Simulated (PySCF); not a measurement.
# HgH radical: EPR parameters

Aim: compute the EPR parameters of HgH radical (`[HgH]`).

Programs: PySCF 2.14.0, with routines of our own; each step states its level. All values are computed. Atoms count from 0.

**Experimental background.**

From Feng, Duignan, Autschbach, Electron-nucleus hyperfine coupling calculated from restricted active space wavefunctions and an exact two-component Hamiltonian: a(iso) of 199Hg (phase not stated) 7002 MHz.

How close the calculation comes is told below.

## Step 1: The starting structure

2 atoms, charge 0, multiplicity 2; geometry from: GFN2-xTB.

## Step 2: Geometry optimisation at PBE0-D3(BJ)/def2-SVP

What the job is given:

```
{"job": {"xc": "PBE0", "basis": "def2-SVP", "d3": "d3bj", "grid": 1, "maxiter": 30, "shake": 0.01, "kind": "geom"}, "charge": 0, "multiplicity": 2}
Hg     1.099550    -0.029600     0.002730
H     -1.082060     0.000790    -0.014850
```

Run with:

```
> OMP_NUM_THREADS=1 python heavy_run.py task.json out
```

One launch serves the whole session: the jobs run in the order shown.

Log:

```text
step   0  E = -154.01681617  max force = 0.009087
step   1  E = -154.02070731  max force = 0.008694
step   2  E = -154.02155003  max force = 0.007373
step   3  E = -154.02257899  max force = 0.001995
step   4  E = -154.02261030  max force = 0.000882
step   5  E = -154.02261941  max force = 0.000054
optimisation converged
```

Wall time 6.1 s (1 thread of Arm Neoverse V1, shared host); peak memory 0.3 GiB.

Along the way:

| step | energy from step 0 (eV) | largest force component (eV/Å) |
| --- | --- | --- |
| 0 | 0.0000 | 0.4673 |
| 1 | -0.1059 | 0.4471 |
| 2 | -0.1288 | 0.3791 |
| 3 | -0.1568 | 0.1026 |
| 4 | -0.1577 | 0.0454 |
| 5 | -0.1579 | 0.0028 |

The bond:

| bond | before (Å) | after (Å) | change (Å) |
| --- | --- | --- | --- |
| Hg0–H1 | 2.182 | 1.803 | -0.379 |

The next job starts from the end point, and lists it.

| at the end point | value |
| --- | --- |
| point group (found at 0.08 Å tolerance) | Cinfv |
| rotational constants (GHz, main isotopes) | 155.0, 155.0 |
| dipole moment (D) | 0.38 |
| ⟨S²⟩ | 0.760 |

## Step 3: EPR parameters: PBE0/pcH-2 Hg:dyall-v3z (triple-zeta basis), spin–orbit

What the job is given:

```
{"job": {"kind": "hepr", "xc": "PBE0", "basis": {"default": "pcH-2", "Hg": "dyall-v3z"}, "rel": "so"}, "charge": 0, "multiplicity": 2}
Hg    -0.816443     0.336456    -0.100208
H      0.833827    -0.365281     0.088087
```

Level: PBE0/pcH-2 Hg:dyall-v3z EPR parameters from three collinear SCF solutions, X2C with spin-orbit coupling, screened-nuclear two-electron part, Gaussian nuclei, gas phase.

Log:

```text
spin-free SCF
start: lowest of 5 solutions in x2c-SVPall, at 0.0000 0.0000 0.0000 0.0000 0.0000 Eh above it
final grid: 20784 points
cycle   1  E = -19626.1617686957  dE = -1.039e+00  |g| = 2.805e+00  |ddm| = 2.146e+00
cycle   2  E = -19626.1605863540  dE =  1.182e-03  |g| = 1.975e-01  |ddm| = 8.227e-02
cycle   3  E = -19626.1578901310  dE =  2.696e-03  |g| = 2.808e-01  |ddm| = 1.253e-01
cycle   4  E = -19626.1630603895  dE = -5.170e-03  |g| = 4.241e-03  |ddm| = 7.395e-02
cycle   5  E = -19626.1630625684  dE = -2.179e-06  |g| = 2.004e-03  |ddm| = 3.314e-03
cycle   6  E = -19626.1630636205  dE = -1.052e-06  |g| = 1.998e-04  |ddm| = 1.207e-03
cycle   7  E = -19626.1630636533  dE = -3.275e-08  |g| = 1.437e-04  |ddm| = 4.471e-04
cycle   8  E = -19626.1630636609  dE = -7.651e-09  |g| = 1.912e-05  |ddm| = 1.445e-04
converged SCF energy = -19626.1630636609
two-component SCF, magnetisation along principal axis 1
cycle   1  E = -19614.3608080842  dE = -1.961e+04  |FDS-SDF| = 5.769e+02
cycle   2  E = -19646.9110919353  dE = -3.255e+01  |FDS-SDF| = 1.879e+00
cycle   3  E = -19646.9164433615  dE = -5.351e-03  |FDS-SDF| = 1.479e-01
cycle   4  E = -19646.9163730296  dE =  7.033e-05  |FDS-SDF| = 1.377e-01
cycle   5  E = -19646.9167540736  dE = -3.810e-04  |FDS-SDF| = 1.958e-02
cycle   6  E = -19646.9167741523  dE = -2.008e-05  |FDS-SDF| = 3.957e-03
cycle   7  E = -19646.9167767864  dE = -2.634e-06  |FDS-SDF| = 7.459e-04
cycle   8  E = -19646.9167774058  dE = -6.194e-07  |FDS-SDF| = 3.179e-04
cycle   9  E = -19646.9167774855  dE = -7.971e-08  |FDS-SDF| = 1.551e-04
cycle  10  E = -19646.9167775018  dE = -1.629e-08  |FDS-SDF| = 3.272e-05
converged, E = -19646.9167775018
two-component SCF, magnetisation along principal axis 2
cycle   1  E = -19614.3608080845  dE = -1.961e+04  |FDS-SDF| = 5.769e+02
cycle   2  E = -19646.9110768160  dE = -3.255e+01  |FDS-SDF| = 1.879e+00
cycle   3  E = -19646.9164242798  dE = -5.347e-03  |FDS-SDF| = 1.479e-01
cycle   4  E = -19646.9163530422  dE =  7.124e-05  |FDS-SDF| = 1.378e-01
cycle   5  E = -19646.9167342798  dE = -3.812e-04  |FDS-SDF| = 1.958e-02
cycle   6  E = -19646.9167542998  dE = -2.002e-05  |FDS-SDF| = 3.951e-03
cycle   7  E = -19646.9167569233  dE = -2.624e-06  |FDS-SDF| = 7.447e-04
cycle   8  E = -19646.9167575462  dE = -6.230e-07  |FDS-SDF| = 3.208e-04
cycle   9  E = -19646.9167576326  dE = -8.634e-08  |FDS-SDF| = 1.622e-04
cycle  10  E = -19646.9167576518  dE = -1.926e-08  |FDS-SDF| = 3.589e-05
converged, E = -19646.9167576518
two-component SCF, magnetisation along principal axis 3
cycle   1  E = -19614.3608080847  dE = -1.961e+04  |FDS-SDF| = 5.769e+02
cycle   2  E = -19646.9110768164  dE = -3.255e+01  |FDS-SDF| = 1.879e+00
cycle   3  E = -19646.9164242797  dE = -5.347e-03  |FDS-SDF| = 1.479e-01
cycle   4  E = -19646.9163530422  dE =  7.124e-05  |FDS-SDF| = 1.378e-01
cycle   5  E = -19646.9167342798  dE = -3.812e-04  |FDS-SDF| = 1.958e-02
cycle   6  E = -19646.9167542995  dE = -2.002e-05  |FDS-SDF| = 3.951e-03
cycle   7  E = -19646.9167569232  dE = -2.624e-06  |FDS-SDF| = 7.447e-04
cycle   8  E = -19646.9167575461  dE = -6.228e-07  |FDS-SDF| = 3.208e-04
cycle   9  E = -19646.9167576329  dE = -8.686e-08  |FDS-SDF| = 1.622e-04
cycle  10  E = -19646.9167576520  dE = -1.907e-08  |FDS-SDF| = 3.589e-05
converged, E = -19646.9167576520

g tensor 1.81231 1.81231 1.98522   isotropic 1.86994

Hyperfine (MHz)
atom isotope      a_iso        A1        A2        A3
  0  199Hg     6854.28    6258.48    6258.48    8045.88
  1     1H      710.06     704.77     712.70     712.71

Field gradients (au) and densities at the nuclei (bohr^-3)
atom        Vxx        Vyy        Vzz        centre      nuclear mean
  0 Hg     3.0748     3.0748    -6.1496    2334340.282    2131016.220
  1 H     -0.0263    -0.0263     0.0526          0.353          0.353
without picture change
  0 Hg                          -8.7068                   6117097.586
```

It took 3.1 min on 1 thread of Arm Neoverse V1, shared host; peak memory 1.1 GiB.

From this job:

| quantity | value |
| --- | --- |
| g(iso) | 1.8699 |

Mulliken spin populations:

| atom | value (e) |
| --- | --- |
| Hg0 | 0.48 |
| H1 | 0.52 |

## Step 4: Summary of results

| quantity | value |
| --- | --- |
| point group | Cinfv |
| rotational constants (main isotopes) | 155.00, 155.00 GHz |
| g(iso) (step 3, PBE0/pcH-2 Hg:dyall-v3z (triple-zeta basis), spin–orbit) | 1.8699 |
| a(iso) (step 3, PBE0/pcH-2 Hg:dyall-v3z (triple-zeta basis), spin–orbit) | 199Hg Hg0 6854.3, 1H H1 710.1 MHz |

The optimisation took 5 steps and gained 0.158 eV; among the close pairs (by a distance rule), Hg0–H1 changed most, from 2.182 to 1.803 Å.

Measured a(iso) of 199Hg: 7002 MHz (Feng, Duignan, Autschbach, Electron-nucleus hyperfine coupling calculated from restricted active space wavefunctions and an exact two-component Hamiltonian); step 3, PBE0/pcH-2 Hg:dyall-v3z (triple-zeta basis), spin–orbit gives 6854 MHz.
